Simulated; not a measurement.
# InSe: two normal modes frozen in

How does the energy of InSe (C2/m, No. 12; 4 atoms in the cell) change over two coordinates at once? A grid of runs gives the map.

Program: an electronic-structure code. Level of theory: DFT LDA, scalar-relativistic, plane waves, PAW. These are calculated values, not measurements.

1 further run of the same task is left out (set aside as unsound or not needed). Runs told in other sessions of the task aren't counted.

### Step 1. The system as given

Symmetry: C2/m, No. 12, monoclinic system. The conventional cell has a = 11.736 Å, b = 4.110 Å, c = 4.610 Å, α = 90.00°, β = 110.30°, γ = 90.00°. In (site symmetry m) is surrounded by 3 Se at 2.58 to 2.78 Å and 1 In at 2.74 Å. Se (site symmetry m) is surrounded by 3 In at 2.58 to 2.78 Å.

As a file:

```cif
data_structure
_symmetry_space_group_name_H-M 'C2/m'
_symmetry_Int_Tables_number 12
_cell_length_a 11.7358
_cell_length_b 4.1100
_cell_length_c 4.6100
_cell_angle_alpha 90.000
_cell_angle_beta 110.301
_cell_angle_gamma 90.000
_cell_volume 208.55
loop_
_atom_site_label
_atom_site_type_symbol
_atom_site_symmetry_multiplicity
_atom_site_Wyckoff_symbol
_atom_site_fract_x
_atom_site_fract_y
_atom_site_fract_z
_atom_site_occupancy
In1 In 4 i 0.38400 0.50000 0.00500 1
Se1 Se 4 i 0.16000 0.50000 0.64200 1
```

Source of the structure: the Crystallography Open Database.

### Step 2. Probe: one point at the start

Contents of input.yaml:

```yaml
crystal:
  lattice:
    - [5.8679026766, -2.055, 0.0]
    - [5.8679026766, 2.055, 0.0]
    - [-1.5994156962, 0.0, 4.3236564064]
  atoms:
    - { symbol: In, position: [0.884, 0.884, 0.005] }
    - { symbol: In, position: [0.116, 0.116, 0.995] }
    - { symbol: Se, position: [0.66, 0.66, 0.642] }
    - { symbol: Se, position: [0.34, 0.34, 0.358] }
basis:
  ecutwfc: 420
kpoints:
  mp_grid: { grid: [6, 6, 4] }
hamiltonian:
  xc: lda
  pseudopotentials: { kind: paw, paw: { folder: soft_1 } }
scf:
  occupations: { method: gaussian, width: 0.1 }
output:
  forces: true
  stress: true
  eigenvalues: true
```

Run with:

```console
$ dft run input.yaml --threads 2 --pin off --max-ram 4096MiB --backend cpu --events-out ev --progress --plain --runs-dir out
```

The log of the run (excerpt; [...] marks lines left out):

```text
[...]
SCF converged after 8 iterations
Free energy (F): -21682.723762 eV
[...]
E sigma→0 (E₀):  -21682.723762 eV
Fermi energy:    8.406076 eV
[...]
--- Forces (eV/Å), atoms counted from 1 ---
  atom   1  In    -0.23079135     0.00000000     0.51295660
  atom   2  In     0.23079135    -0.00000000    -0.51295660
  atom   3  Se    -0.66165976     0.00000000     0.11533474
  atom   4  Se     0.66165976    -0.00000000    -0.11533474
[...]
--- Stress (GPa, compression-positive) ---
       -0.467352       0.000000       2.066454
        0.000000      -3.089177       0.000000
        2.066456       0.000000      -2.376436
  P = ⅓ Tr σ = -1.9777 GPa (-19.777 kbar)
--- Band table (eV; the first three rows and the last of 47) ---
[...]
```

Wall time 9.8 s (2 threads of Arm Neoverse N1, shared host); peak memory 0.43 GiB.

The probe gives pressure -2.0 GPa, largest force 0.67 eV/Å, gap on this mesh 1.03 eV. Stress or forces are large, so a loose relaxation on a coarse mesh comes first.

### Step 3. Coarse relaxation

input.yaml: that of step 2 with these lines changed.

```diff
@@ -13,3 +13,3 @@
 kpoints:
-  mp_grid: { grid: [6, 6, 4] }
+  mp_grid: { grid: [6, 6, 6] }
 hamiltonian:
@@ -23 +23,6 @@
   eigenvalues: true
+relax:
+  adjacent_minimum: "off"
+  f_tol: 0.05
+  max_steps: 80
+  cell: { stress_tol: 0.5 }
```

Run with:

```console
$ dft run input.yaml --threads 2 --pin off --max-ram 4096MiB --backend cpu --events-out ev --progress --plain --runs-dir out
```

The log of the run:

```text
Warning: <dir> the record states the generating functional pbe (its physics header spells it `PBE`), which answers neither for hamiltonian.xc's functional nor for the lda family's — results may be inconsistent (PPs are generated against a specific XC)
Warning: <dir> the record states the generating functional pbe (its physics header spells it `PBE`), which answers neither for hamiltonian.xc's functional nor for the lda family's — results may be inconsistent (PPs are generated against a specific XC)
Warning: RAYON_NUM_THREADS=2 ignored (pool sized by the plan → 2); use --threads N
Engine: dft, aarch64-unknown-linux-gnu
Pseudopotentials: kind: paw
Pseudopotential: In, paw, valence charge 13, recommended cutoff 420 eV (normal), <dir>
Pseudopotential: Se, paw, valence charge 16, recommended cutoff 420 eV (normal), <dir>
Functional definition: SPW92
  exchange = slater_x
  correlation = pw_c
Crystal: 4 atoms, lattice volume = 104.274 Å³
Basis set: ecut = 420 eV, 2043 PW (Γ)
Bands: 35, of which v1, the nominal top of the filled ones, is band 29 counted from 1 (28 counted from 0)
Symmetry: 4 space group operations
Space group: C2/m (ITA 12), of the structure as read, at distance tolerance 4.7e-5 Å
k-points: 68 of 216
Non-local potential: In, projectors of the file, l = 0: 2, l = 1: 2, l = 2: 2, l = 3: 1
Non-local potential: Se, projectors of the file, l = 0: 2, l = 1: 2, l = 2: 3, l = 3: 1
PAW form: soft (Blöchl's): semilocal exchange-correlation on the pseudo side does not see the compensation charge
PAW frozen core: In, regenerated for the run's functional, and the local potential with it (the file was generated under x = pbe(κ = 0.804, μ = 0.2195149727645171), c = pbe(β = 0.06672455060314922))
PAW frozen core: Se, regenerated for the run's functional, and the local potential with it (the file was generated under x = pbe(κ = 0.804, μ = 0.2195149727645171), c = pbe(β = 0.06672455060314922))
PAW one-centre angular grid: In, 590 points (default); XC on 64 Gauss nodes
PAW one-centre angular grid: Se, 590 points (default); XC on 64 Gauss nodes
Initial density: superposition of atomic densities (chi_scale 0.1, normalization cell, long waves kept (reshape's long-wave potential 0.03 eV rms))
Initial wavefunctions: pseudopotential atomic-orbital guess
Functional: x = slater, c = lda
SCF iter   1: F=—  HF=-21683.616700 eV  |F-HF|=—  |Δ(HF+E_count)|=         —  Δρ=3.83e-2  dr2=2.62e0  ethr=3.10e-3  ⟨swp⟩=6.6  Hψ=9834  notcnv=0
preconditioner: auto → Resta (q_TF=auto, 2.474 Å⁻¹)  ε∞=3.4  [insulator: Δε(μ)=0.715 eV  Ē_g=14.362 eV  σ=0.100 eV  W_gap=1.00  n_scr=32 (ndim 8)  ℏωp=22.4 eV  f_vac=0.000  D(μ)=0.00/eV (n_scr^D=0)  ε∞_Penn≈3.4]
SCF iter   2: F=—  HF=-21682.873688 eV  |F-HF|=—  |Δ(HF+E_count)|=   7.43e-1  Δρ=1.66e-2  dr2=3.15e-1  ethr=3.10e-3  ⟨swp⟩=3.9  Hψ=4650  notcnv=0  defer=107
SCF iter   3: F=—  HF=-21682.735138 eV  |F-HF|=—  |Δ(HF+E_count)|=   1.39e-1  Δρ=5.76e-3  dr2=3.17e-2  ethr=5.43e-4  ⟨swp⟩=2.0  Hψ=4548  notcnv=0  defer=107
SCF iter   4: F=—  HF=-21682.722460 eV  |F-HF|=—  |Δ(HF+E_count)|=   1.27e-2  Δρ=1.30e-3  dr2=2.42e-3  ethr=5.47e-5  ⟨swp⟩=2.0  Hψ=4556  notcnv=0  defer=107
SCF iter   5: F=—  HF=-21682.722074 eV  |F-HF|=—  |Δ(HF+E_count)|=   3.87e-4  Δρ=4.14e-4  dr2=1.72e-4  ethr=4.17e-6  ⟨swp⟩=2.7  Hψ=4201  notcnv=0  defer=107
SCF iter   6: F=—  HF=-21682.722094 eV  |F-HF|=—  |Δ(HF+E_count)|=   2.02e-5  Δρ=9.71e-5  dr2=1.20e-5  ethr=2.96e-7  ⟨swp⟩=2.1  Hψ=3648  notcnv=0  defer=107
SCF iter   7: F=—  HF=-21682.722095 eV  |F-HF|=—  |Δ(HF+E_count)|=   1.52e-6  Δρ=1.99e-5  dr2=4.06e-7  ethr=2.07e-8  ⟨swp⟩=2.0  Hψ=3659  notcnv=0  defer=107
SCF iter   8: F=-21682.722096 eV  HF=-21682.722096 eV  |F-HF|=2.50e-8  |Δ(HF+E_count)|=   1.93e-7  Δρ=5.42e-6  dr2=4.22e-8  ethr=1.72e-10  ⟨swp⟩=10.2  Hψ=11581  notcnv=0
SCF 1 converged in 8 iterations: F = -21682.722096 eV  dr2 = 4.22e-8
relax step   1: F+E_penalty+E_count = -21682.72209554 eV  Δ(F+E_penalty+E_count) = +0.000e0 eV  max|allowed force component| = 6.576e-1 eV/Å  Δτ_max = 0.0000 Å  P = -1.970 GPa  Ω = 104.274 Å³  (8 SCF iters, dr2 threshold 1.00e-7 eV, accepted)
Crystal: 4 atoms, lattice volume = 97.177 Å³
Basis set: ecut = 420 eV, 1901 PW (Γ)
Initial density: handed on by an earlier stage of this run
Initial wavefunctions: those handed on with the density
iter 1 solved again at ethr=2.39e-4 eV; its pass at ethr=3.10e-3 eV (dr2=1.39e-1 eV) is discarded
SCF iter   1: F=—  HF=-21682.766402 eV  |F-HF|=—  |Δ(HF+E_count)|=         —  Δρ=1.49e-2  dr2=1.40e-1  ethr=2.39e-4  ⟨swp⟩=1.0  Hψ=12002  notcnv=0
preconditioner: auto → Resta (q_TF=auto, 2.503 Å⁻¹)  ε∞=3.7  [insulator: Δε(μ)=0.227 eV  Ē_g=14.215 eV  σ=0.100 eV  W_gap=0.89  n_scr=32 (ndim 8)  ℏωp=23.2 eV  f_vac=0.004  D(μ)=0.06/eV (n_scr^D=0)  ε∞_Penn≈3.7]
SCF iter   2: F=—  HF=-21682.721840 eV  |F-HF|=—  |Δ(HF+E_count)|=   4.46e-2  Δρ=6.37e-3  dr2=2.19e-2  ethr=2.39e-4  ⟨swp⟩=2.3  Hψ=3610  notcnv=0
SCF iter   3: F=—  HF=-21682.716467 eV  |F-HF|=—  |Δ(HF+E_count)|=   5.37e-3  Δρ=1.34e-3  dr2=1.29e-3  ethr=3.77e-5  ⟨swp⟩=2.0  Hψ=4761  notcnv=0
SCF iter   4: F=—  HF=-21682.717112 eV  |F-HF|=—  |Δ(HF+E_count)|=   6.45e-4  Δρ=4.59e-4  dr2=1.91e-4  ethr=2.22e-6  ⟨swp⟩=2.0  Hψ=4361  notcnv=0
SCF iter   5: F=—  HF=-21682.716971 eV  |F-HF|=—  |Δ(HF+E_count)|=   1.41e-4  Δρ=1.02e-4  dr2=8.79e-6  ethr=3.29e-7  ⟨swp⟩=2.0  Hψ=4352  notcnv=0
SCF iter   6: F=—  HF=-21682.716971 eV  |F-HF|=—  |Δ(HF+E_count)|=   1.44e-7  Δρ=3.47e-5  dr2=1.16e-6  ethr=1.52e-8  ⟨swp⟩=2.0  Hψ=4352  notcnv=0
SCF iter   7: F=-21682.716972 eV  HF=-21682.716972 eV  |F-HF|=2.48e-8  |Δ(HF+E_count)|=   4.30e-7  Δρ=1.19e-5  dr2=1.02e-7  ethr=6.90e-10  ⟨swp⟩=6.2  Hψ=10591  notcnv=0
SCF 2 converged in 7 iterations: F = -21682.716972 eV  dr2 = 1.02e-7
relax step   2: F+E_penalty+E_count = -21682.71697176 eV  Δ(F+E_penalty+E_count) = +5.124e-3 eV  max|allowed force component| = 7.253e-1 eV/Å  Δτ_max = 0.1948 Å  P = +2.675 GPa  Ω = 97.177 Å³  energy of the carried Pulay correction = +8.501e-4 eV  (7 SCF iters, dr2 threshold 4.00e-7 eV, rejected (line search))
Crystal: 4 atoms, lattice volume = 100.387 Å³
Basis set: ecut = 420 eV, 1987 PW (Γ)
iter 1 solved again at ethr=1.20e-4 eV; its pass at ethr=3.10e-3 eV (dr2=6.94e-2 eV) is discarded
SCF iter   1: F=—  HF=-21682.862056 eV  |F-HF|=—  |Δ(HF+E_count)|=         —  Δρ=1.01e-2  dr2=7.00e-2  ethr=1.20e-4  ⟨swp⟩=1.0  Hψ=11818  notcnv=0
preconditioner: auto → Resta (q_TF=auto, 2.490 Å⁻¹)  ε∞=3.7  [insulator: Δε(μ)=0.667 eV  Ē_g=13.985 eV  σ=0.100 eV  W_gap=1.00  n_scr=32 (ndim 8)  ℏωp=22.8 eV  f_vac=0.010  D(μ)=0.00/eV (n_scr^D=0)  ε∞_Penn≈3.7]
SCF iter   2: F=—  HF=-21682.839945 eV  |F-HF|=—  |Δ(HF+E_count)|=   2.21e-2  Δρ=4.06e-3  dr2=9.42e-3  ethr=1.20e-4  ⟨swp⟩=2.1  Hψ=3302  notcnv=0
SCF iter   3: F=—  HF=-21682.838050 eV  |F-HF|=—  |Δ(HF+E_count)|=   1.90e-3  Δρ=8.57e-4  dr2=5.25e-4  ethr=1.62e-5  ⟨swp⟩=2.0  Hψ=4757  notcnv=0
SCF iter   4: F=—  HF=-21682.838453 eV  |F-HF|=—  |Δ(HF+E_count)|=   4.03e-4  Δρ=2.11e-4  dr2=3.44e-5  ethr=9.05e-7  ⟨swp⟩=2.0  Hψ=4352  notcnv=0
SCF iter   5: F=—  HF=-21682.838440 eV  |F-HF|=—  |Δ(HF+E_count)|=   1.28e-5  Δρ=5.23e-5  dr2=4.40e-6  ethr=5.94e-8  ⟨swp⟩=2.0  Hψ=4352  notcnv=0
SCF iter   6: F=—  HF=-21682.838440 eV  |F-HF|=—  |Δ(HF+E_count)|=   6.12e-7  Δρ=2.26e-5  dr2=4.55e-7  ethr=7.58e-9  ⟨swp⟩=2.0  Hψ=4352  notcnv=0
SCF iter   7: F=—  HF=-21682.838440 eV  |F-HF|=—  |Δ(HF+E_count)|=   2.19e-7  Δρ=8.60e-6  dr2=5.59e-8  ethr=7.85e-10  ⟨swp⟩=2.0  Hψ=4352  notcnv=0
SCF iter   8: F=-21682.838440 eV  HF=-21682.838440 eV  |F-HF|=4.37e-10  |Δ(HF+E_count)|=  3.93e-10  Δρ=1.40e-6  dr2=2.16e-9  ethr=6.90e-12  ⟨swp⟩=3.0  Hψ=10834  notcnv=0
SCF 3 converged in 8 iterations: F = -21682.838440 eV  dr2 = 2.16e-9
relax step   3: F+E_penalty+E_count = -21682.83844001 eV  Δ(F+E_penalty+E_count) = -1.163e-1 eV  max|allowed force component| = 1.486e-1 eV/Å  Δτ_max = 0.0724 Å  P = -0.342 GPa  Ω = 100.387 Å³  energy of the carried Pulay correction = +4.532e-4 eV  (8 SCF iters, accepted)
Crystal: 4 atoms, lattice volume = 98.280 Å³
Basis set: ecut = 420 eV, 1931 PW (Γ)
iter 1 solved again at ethr=9.16e-6 eV; its pass at ethr=3.10e-3 eV (dr2=5.31e-3 eV) is discarded
SCF iter   1: F=—  HF=-21682.849741 eV  |F-HF|=—  |Δ(HF+E_count)|=         —  Δρ=3.08e-3  dr2=5.23e-3  ethr=9.16e-6  ⟨swp⟩=2.3  Hψ=13407  notcnv=0
preconditioner: auto → Resta (q_TF=auto, 2.499 Å⁻¹)  ε∞=3.7  [insulator: Δε(μ)=0.618 eV  Ē_g=14.070 eV  σ=0.100 eV  W_gap=1.00  n_scr=32 (ndim 8)  ℏωp=23.1 eV  f_vac=0.005  D(μ)=0.00/eV (n_scr^D=0)  ε∞_Penn≈3.7]
SCF iter   2: F=—  HF=-21682.848040 eV  |F-HF|=—  |Δ(HF+E_count)|=   1.70e-3  Δρ=1.28e-3  dr2=7.89e-4  ethr=9.02e-6  ⟨swp⟩=3.0  Hψ=4371  notcnv=0
SCF iter   3: F=—  HF=-21682.847873 eV  |F-HF|=—  |Δ(HF+E_count)|=   1.67e-4  Δρ=2.40e-4  dr2=3.48e-5  ethr=1.36e-6  ⟨swp⟩=2.0  Hψ=4352  notcnv=0
SCF iter   4: F=—  HF=-21682.847903 eV  |F-HF|=—  |Δ(HF+E_count)|=   2.98e-5  Δρ=8.71e-5  dr2=6.16e-6  ethr=6.01e-8  ⟨swp⟩=2.0  Hψ=4352  notcnv=0
SCF iter   5: F=-21682.847901 eV  HF=-21682.847901 eV  |F-HF|=2.50e-7  |Δ(HF+E_count)|=   1.93e-6  Δρ=1.43e-5  dr2=2.58e-7  ethr=6.90e-10  ⟨swp⟩=4.0  Hψ=11790  notcnv=0
SCF 4 converged in 5 iterations: F = -21682.847901 eV  dr2 = 2.58e-7
relax step   4: F+E_penalty+E_count = -21682.84790061 eV  Δ(F+E_penalty+E_count) = -9.461e-3 eV  max|allowed force component| = 2.407e-2 eV/Å  Δτ_max = 0.0315 Å  P = +0.299 GPa  Ω = 98.280 Å³  energy of the carried Pulay correction = +7.113e-4 eV  (5 SCF iters, dr2 threshold 4.00e-7 eV, accepted)
Crystal: 4 atoms, lattice volume = 98.606 Å³
iter 1 solved again at ethr=7.07e-7 eV; its pass at ethr=3.10e-3 eV (dr2=4.10e-4 eV) is discarded
SCF iter   1: F=—  HF=-21682.849669 eV  |F-HF|=—  |Δ(HF+E_count)|=         —  Δρ=6.64e-4  dr2=4.07e-4  ethr=7.07e-7  ⟨swp⟩=3.3  Hψ=13458  notcnv=0
preconditioner: auto → Resta (q_TF=auto, 2.497 Å⁻¹)  ε∞=3.7  [insulator: Δε(μ)=0.626 eV  Ē_g=14.049 eV  σ=0.100 eV  W_gap=1.00  n_scr=32 (ndim 8)  ℏωp=23.1 eV  f_vac=0.006  D(μ)=0.00/eV (n_scr^D=0)  ε∞_Penn≈3.7]
SCF iter   2: F=—  HF=-21682.849544 eV  |F-HF|=—  |Δ(HF+E_count)|=   1.24e-4  Δρ=2.70e-4  dr2=5.80e-5  ethr=7.02e-7  ⟨swp⟩=2.0  Hψ=2820  notcnv=0
SCF iter   3: F=—  HF=-21682.849531 eV  |F-HF|=—  |Δ(HF+E_count)|=   1.34e-5  Δρ=6.81e-5  dr2=3.42e-6  ethr=1.00e-7  ⟨swp⟩=2.0  Hψ=4352  notcnv=0
SCF iter   4: F=-21682.849532 eV  HF=-21682.849532 eV  |F-HF|=3.06e-7  |Δ(HF+E_count)|=   1.38e-6  Δρ=1.65e-5  dr2=3.53e-7  ethr=6.90e-10  ⟨swp⟩=7.1  Hψ=12727  notcnv=0
SCF 5 converged in 4 iterations: F = -21682.849532 eV  dr2 = 3.53e-7
relax step   5: F+E_penalty+E_count = -21682.84953214 eV  Δ(F+E_penalty+E_count) = -1.632e-3 eV  max|allowed force component| = 2.489e-2 eV/Å  Δτ_max = 0.0077 Å  P = +0.089 GPa  Ω = 98.606 Å³  energy of the carried Pulay correction = +6.708e-4 eV  (4 SCF iters, dr2 threshold 4.00e-7 eV, accepted)
Initial wavefunctions: pseudopotential atomic-orbital guess (no wavefunctions were taken with the density)
iter 1 solved again at ethr=3.55e-8 eV; its pass at ethr=3.10e-3 eV (dr2=2.06e-5 eV) is discarded
SCF iter   1: F=—  HF=-21682.848899 eV  |F-HF|=—  |Δ(HF+E_count)|=         —  Δρ=5.67e-5  dr2=9.62e-7  ethr=3.55e-8  ⟨swp⟩=3.2  Hψ=16922  notcnv=0
preconditioner: auto → Resta (q_TF=auto, 2.497 Å⁻¹)  ε∞=3.7  [insulator: Δε(μ)=0.627 eV  Ē_g=14.051 eV  σ=0.100 eV  W_gap=1.00  n_scr=32 (ndim 8)  ℏωp=23.1 eV  f_vac=0.006  D(μ)=0.00/eV (n_scr^D=0)  ε∞_Penn≈3.7]
SCF iter   2: F=—  HF=-21682.848898 eV  |F-HF|=—  |Δ(HF+E_count)|=   1.15e-6  Δρ=2.91e-5  dr2=2.64e-7  ethr=1.66e-9  ⟨swp⟩=2.6  Hψ=4471  notcnv=0
SCF iter   3: F=—  HF=-21682.848898 eV  |F-HF|=—  |Δ(HF+E_count)|=   2.66e-8  Δρ=6.15e-6  dr2=1.81e-8  ethr=4.55e-10  ⟨swp⟩=2.3  Hψ=3706  notcnv=0
SCF iter   4: F=-21682.848898 eV  HF=-21682.848898 eV  |F-HF|=9.31e-10  |Δ(HF+E_count)|=   6.17e-9  Δρ=8.75e-7  dr2=1.05e-9  ethr=6.90e-12  ⟨swp⟩=5.4  Hψ=9613  notcnv=0
SCF 6 converged in 4 iterations: F = -21682.848898 eV  dr2 = 1.05e-9
relax step   6: F+E_penalty+E_count = -21682.84889757 eV  Δ(F+E_penalty+E_count) = +6.346e-4 eV  max|allowed force component| = 2.496e-2 eV/Å  Δτ_max = 0.0000 Å  P = +0.087 GPa  Ω = 98.606 Å³  stress off target by 1.53e-1 GPa  SCF on the basis re-selected at this cell (its energy is not comparable with the rows above)  (4 SCF iters)
basis re-selected at this cell: Δ(F+E_penalty+E_count) = +6.346e-4 eV, ΔP = -0.002 GPa vs the last step (what re-selecting the basis moved, of the pressure what is left beyond the Pulay correction that the steps carried, after the strain that the cell walked since its last selection, with what the two solves' SCF thresholds leave and, on support functions, any second-order correction that the steps lacked; it is no measure of the basis error at this ecutwfc). The dense FFT grid was sized anew with the basis: this SCF ran on 45×45×30 points, the steps before it on 45×45×32, so part of this shift can come from that change (see relax.cell in the input reference). This SCF's stress stands 1.53e-1 GPa from its target on what of the cell is left free (relax.cell.stress_tol is 5.00e-1 GPa) and its largest allowed force component is 2.50e-2 eV/Å (relax.f_tol is 5.00e-2 eV/Å): within both
SCF converged after 4 iterations
Free energy (F): -21682.848898 eV
Harris-Foulkes:  -21682.848898 eV  (|F-HF|=9.31e-10)
Internal energy: -21682.848898 eV  (E = F + TS)
E sigma→0 (E₀):  -21682.848898 eV
Entropy (-TS):   -0.000000 eV (-0.000 meV/atom)
Fermi energy:    9.179283 eV
--- Per-component energies (eV) ---
  E_band       = -817.463382
  E_kinetic    = 662.497390
  E_local      = -7413.493804  (includes V_loc(G=0)·N_el)
  E_nonlocal   = -39.855193
  E_hartree    = 3640.996921
  E_xc         = -454.701844
  E_vxc        = -363.647961  (∫ρ·V_xc dr)
  E_paw        = -12229.668529  (= ΣΔE_a)
  E_vpaw       = -944.959092  (= ΣTr[D̂ρ^β])
  E_aug_tail   = -0.000615  (compensation charges beyond the density's cutoff)
  E_ewald      = -5853.627013
  E_core_change = 5.003789  (= ΣΔE_core)
  E_smearing   = -0.000000  (= −TS)
  E_closure    = -0.000000  (closes the sum)
  Σ components = -21682.848898   (vs F -21682.848898, Δ=0.00e0)
--- Forces (eV/Å), atoms counted from 1 ---
  atom   1  In     0.02495892     0.00000000     0.00412241
  atom   2  In    -0.02495892    -0.00000000    -0.00412241
  atom   3  Se     0.01067688     0.00000000    -0.00966022
  atom   4  Se    -0.01067688     0.00000000     0.00966022
  max |Σ_I F_I| component: 3.47e-18 eV/Å
--- Stress (GPa, compression-positive) ---
        0.130633      -0.000000       0.057179
       -0.000000       0.125542       0.000000
        0.057179       0.000000       0.003610
  P = ⅓ Tr σ = 0.0866 GPa (0.866 kbar)
--- Band table (eV; the first three rows and the last of 68) ---
  k-point 0: bands = ["-38.6468", "-38.6455", "-38.6431", "-38.6428", "-38.6282", "-38.6281", "-38.6193", "-38.6188", "-38.6132", "-38.6132", "-5.8746", "-5.7637", "-5.4912", "-5.4747", "-5.4375", "-5.4326", "-5.3986", "-5.3150", "-5.3053", "-5.1626", "-5.0125", "-2.8204", "3.9741", "4.5273", "5.0090", "6.0655", "6.3330", "6.8447", "7.1675", "11.4321", "12.2926", "12.8701", "13.8859", "14.0696", "14.3855"]
  k-point 1: bands = ["-38.6468", "-38.6455", "-38.6431", "-38.6428", "-38.6282", "-38.6281", "-38.6192", "-38.6189", "-38.6132", "-38.6131", "-5.8765", "-5.7637", "-5.4942", "-5.4717", "-5.4392", "-5.4377", "-5.3986", "-5.3142", "-5.2950", "-5.1661", "-4.8582", "-2.9558", "3.5363", "4.1132", "4.8651", "6.4350", "6.7135", "7.3022", "7.6641", "11.0847", "11.3693", "13.1485", "13.1783", "14.1433", "15.4293"]
  k-point 2: bands = ["-38.6468", "-38.6455", "-38.6431", "-38.6429", "-38.6283", "-38.6281", "-38.6192", "-38.6189", "-38.6132", "-38.6131", "-5.8746", "-5.7657", "-5.5003", "-5.4639", "-5.4510", "-5.4325", "-5.3995", "-5.3129", "-5.2851", "-5.1713", "-4.4422", "-3.3314", "2.6248", "3.5783", "5.5953", "6.7116", "7.5201", "7.5528", "8.3827", "10.2110", "10.6014", "12.2961", "13.2583", "14.8307", "14.9601"]
  k-point 67: bands = ["-38.6470", "-38.6453", "-38.6434", "-38.6425", "-38.6284", "-38.6279", "-38.6191", "-38.6190", "-38.6132", "-38.6130", "-5.8918", "-5.6000", "-5.5888", "-5.5643", "-5.4813", "-5.4311", "-5.3893", "-5.3608", "-5.2061", "-5.1490", "-4.3110", "-3.3072", "2.1283", "3.1019", "6.1490", "7.1931", "7.2014", "7.4731", "8.5287", "10.7297", "11.7981", "11.9158", "12.5261", "13.6035", "14.6273"]
--- Relaxed structure (5 steps of the walk, 4 accepted, 1 SCFs on fresh bases) ---
  F+E_penalty+E_count = -21682.84889757 eV   max|allowed force component| = 2.496e-2 eV/Å   (the final SCF, on the basis selected at the relaxed cell)
  cell:  # Å, volume = 98.6058 Å³
    - [5.835972287080959, -2.039298658558126, 0.015050594372717533]
    - [5.835972287080959, 2.039298658558126, 0.01505059437271754]
    - [-1.5796226676916334, 3.781066592034689e-18, 4.138579476889387]
  atoms:
    - { symbol: In, position: [0.8845125164357359, 0.8845125164357359, 0.01749698941884878] }
    - { symbol: In, position: [0.11548748356426378, 0.11548748356426378, 0.9825030105811515] }
    - { symbol: Se, position: [0.6519873749204128, 0.6519873749204128, 0.6331119562631893] }
    - { symbol: Se, position: [0.348012625079587, 0.348012625079587, 0.36688804373681083] }
```

Run time: 85 s. Hardware: 2 threads of Arm Neoverse N1, shared host; peak memory 0.49 GiB.

The steps of the relaxation:

| step | energy from step 1 (eV/cell) | largest force component (eV/Å) | pressure (GPa) | volume (Å³) |
| --- | --- | --- | --- | --- |
| 1 | 0.0000 | 0.6576 | -1.97 | 104.27 |
| 2 | 0.0051 | 0.7253 | 2.68 | 97.18 |
| 3 | -0.1163 | 0.1486 | -0.34 | 100.39 |
| 4 | -0.1258 | 0.0241 | 0.30 | 98.28 |
| 5 | -0.1274 | 0.0249 | 0.09 | 98.61 |
| 6 | -0.1268 | 0.0250 | 0.09 | 98.61 |

Step 1 is the start. Step 6 repeats the geometry before it on a plane-wave basis chosen anew for that cell, so its energy need not be comparable with the rows above. Step 2 was tried and not accepted.

Lengths and angles in the start's conventional setting:

|  | before | after | change |
| --- | --- | --- | --- |
| a (Å) | 11.736 | 11.672 | -0.5 % |
| b (Å) | 4.110 | 4.079 | -0.8 % |
| c (Å) | 4.610 | 4.430 | -3.9 % |
| β (°) | 110.30 | 110.74 | +0.4 % |
| volume (Å³/atom) | 26.07 | 24.65 | -5.4 % |
| shortest distance (Å) | 2.580 | 2.644 | +2.5 % |
| space group (0.01 Å) | C2/m | C2/m | same |

The run keeps the 4 symmetry operations of the start, so it could not have lowered the symmetry.

(Continued in part 2 of 4.)
